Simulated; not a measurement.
# Ionising xenon step by step, Xe to Xe¹¹⁺

How much does each further electron of xenon cost? Each ion is computed in its NIST ground configuration. Each value is a difference of total energies (Δ-SCF).

Method: scalar-relativistic Kohn-Sham, BLYP, spin-polarised, spherical densities, point nucleus; open shells are filled with parallel spins first. Code: a radial shooting solver on a logarithmic mesh, Libxc functionals.

## Step 1: Starting point

* element: xenon (Z = 54)
* charges: 0 to 11
* first configuration: [Xe]
* last configuration: [Kr] 4d7

The outer shells:

Xe
```
[Kr] core
4d [↑↓][↑↓][↑↓][↑↓][↑↓]
5s [↑↓]
5p [↑↓][↑↓][↑↓]
```

Xe¹¹⁺
```
[Kr] core
4d [↑↓][↑↓][↑ ][↑ ][↑ ]
```

## Step 2: Xe, [Xe]

Input:

```text
Z 54
configuration [Xe]
relativity scalar-relativistic
functional b88,lyp
spin polarised
nucleus point
c 137.035999084
```

## Step 3: Xe⁺, [Kr] 4d10 5s2 5p5

Input:

```text
Z 54
configuration [Kr] 4d10 5s2 5p5 6s0 4f0
relativity scalar-relativistic
functional b88,lyp
spin polarised
nucleus point
c 137.035999084
```

## Step 4: Xe²⁺, [Kr] 4d10 5s2 5p4

Input:

```text
Z 54
configuration [Kr] 4d10 5s2 5p4 6s0 4f0
relativity scalar-relativistic
functional b88,lyp
spin polarised
nucleus point
c 137.035999084
```

## Step 5: Xe³⁺, [Kr] 4d10 5s2 5p3

Input:

```text
Z 54
configuration [Kr] 4d10 5s2 5p3
relativity scalar-relativistic
functional b88,lyp
spin polarised
nucleus point
c 137.035999084
```

## Step 6: Xe⁴⁺, [Kr] 4d10 5s2 5p2

Input:

```text
Z 54
configuration [Kr] 4d10 5s2 5p2
relativity scalar-relativistic
functional b88,lyp
spin polarised
nucleus point
c 137.035999084
```

## Step 7: Xe⁵⁺, [Kr] 4d10 5s2 5p1

Input:

```text
Z 54
configuration [Kr] 4d10 5s2 5p1
relativity scalar-relativistic
functional b88,lyp
spin polarised
nucleus point
c 137.035999084
```

## Step 8: Xe⁶⁺, [Kr] 4d10 5s2

Input:

```text
Z 54
configuration [Kr] 4d10 5s2
relativity scalar-relativistic
functional b88,lyp
spin polarised
nucleus point
c 137.035999084
```

## Step 9: Xe⁷⁺, [Kr] 4d10 5s1

Input:

```text
Z 54
configuration [Kr] 4d10 5s1
relativity scalar-relativistic
functional b88,lyp
spin polarised
nucleus point
c 137.035999084
```

## Step 10: Xe⁸⁺, [Kr] 4d10

Input:

```text
Z 54
configuration [Kr] 4d10 5s0 5p0
relativity scalar-relativistic
functional b88,lyp
spin polarised
nucleus point
c 137.035999084
```

## Step 11: Xe⁹⁺, [Kr] 4d9

Input:

```text
Z 54
configuration [Kr] 4d9 5s0 5p0
relativity scalar-relativistic
functional b88,lyp
spin polarised
nucleus point
c 137.035999084
```

## Step 12: Xe¹⁰⁺, [Kr] 4d8

Input:

```text
Z 54
configuration [Kr] 4d8
relativity scalar-relativistic
functional b88,lyp
spin polarised
nucleus point
c 137.035999084
```

## Step 13: Xe¹¹⁺, [Kr] 4d7

Input:

```text
Z 54
configuration [Kr] 4d7
relativity scalar-relativistic
functional b88,lyp
spin polarised
nucleus point
c 137.035999084
```

Q: Predict the outcome of this session. Wanted: for each run, species; configuration; Δ-SCF; −ε(HOMO); NIST; error.

**Answer**, as computed:

```
species      configuration  Δ-SCF (eV)  −ε(HOMO) (eV)           NIST (eV)  error (%)
     Xe               [Xe]      12.192          8.053       12.130 (exp.)       +0.5
    Xe⁺  [Kr] 4d10 5s2 5p5      21.007         16.482  20.975 (semi-emp.)       +0.2
   Xe²⁺  [Kr] 4d10 5s2 5p4      30.481         25.652   31.05 (semi-emp.)       -1.8
   Xe³⁺  [Kr] 4d10 5s2 5p3      43.084         37.737         42.2 (exp.)       +2.1
   Xe⁴⁺  [Kr] 4d10 5s2 5p2      54.078         48.530    54.1 (semi-emp.)       -0.0
   Xe⁵⁺  [Kr] 4d10 5s2 5p1      65.384         59.710        66.70 (exp.)       -2.0
   Xe⁶⁺      [Kr] 4d10 5s2      92.763         86.319    91.6 (semi-emp.)       +1.3
   Xe⁷⁺      [Kr] 4d10 5s1      107.36         100.65       105.98 (exp.)       +1.3
   Xe⁸⁺          [Kr] 4d10      179.60         167.60        179.8 (exp.)       -0.1
   Xe⁹⁺           [Kr] 4d9      204.16         191.81        202 (theory)       +1.1
  Xe¹⁰⁺           [Kr] 4d8      229.42         216.74   229.0 (semi-emp.)       +0.2
```

Reference values: NIST Atomic Spectra Database (exp. measured, semi-emp. semi-empirical, theory a theoretical value adopted there). The steepest step, after dividing by the final charge, comes at Xe⁸⁺ in [Kr] 4d10, where the value goes from 107.36 to 179.60 eV. There the highest level belongs to another shell. Against the measured or semi-empirical entries the Δ-SCF values err by +0.2 % on average (signed), at worst +2.1 % (Xe³⁺). Minus the highest eigenvalue gives 66 to 94 % of the Δ-SCF value along the ladder. Open shells are spherical and high-spin; term and fine-structure splittings are not resolved. Spin-orbit splitting is averaged out at the scalar-relativistic level.

**Sources of the measured values.**

NIST Atomic Spectra Database reports: ionisation energy of Xe 12.1298 eV; ionisation energy of Xe³⁺ 42.2 ± 0.2 eV; ionisation energy of Xe⁵⁺ 66.703 ± 0.007 eV; ionisation energy of Xe⁷⁺ 105.978 eV; ionisation energy of Xe⁸⁺ 179.84 ± 0.12 eV.

Cost: 12 timed runs behind this took 0.24 to 5.8 s of wall time each (median 0.28 s), on one thread (processor not recorded).
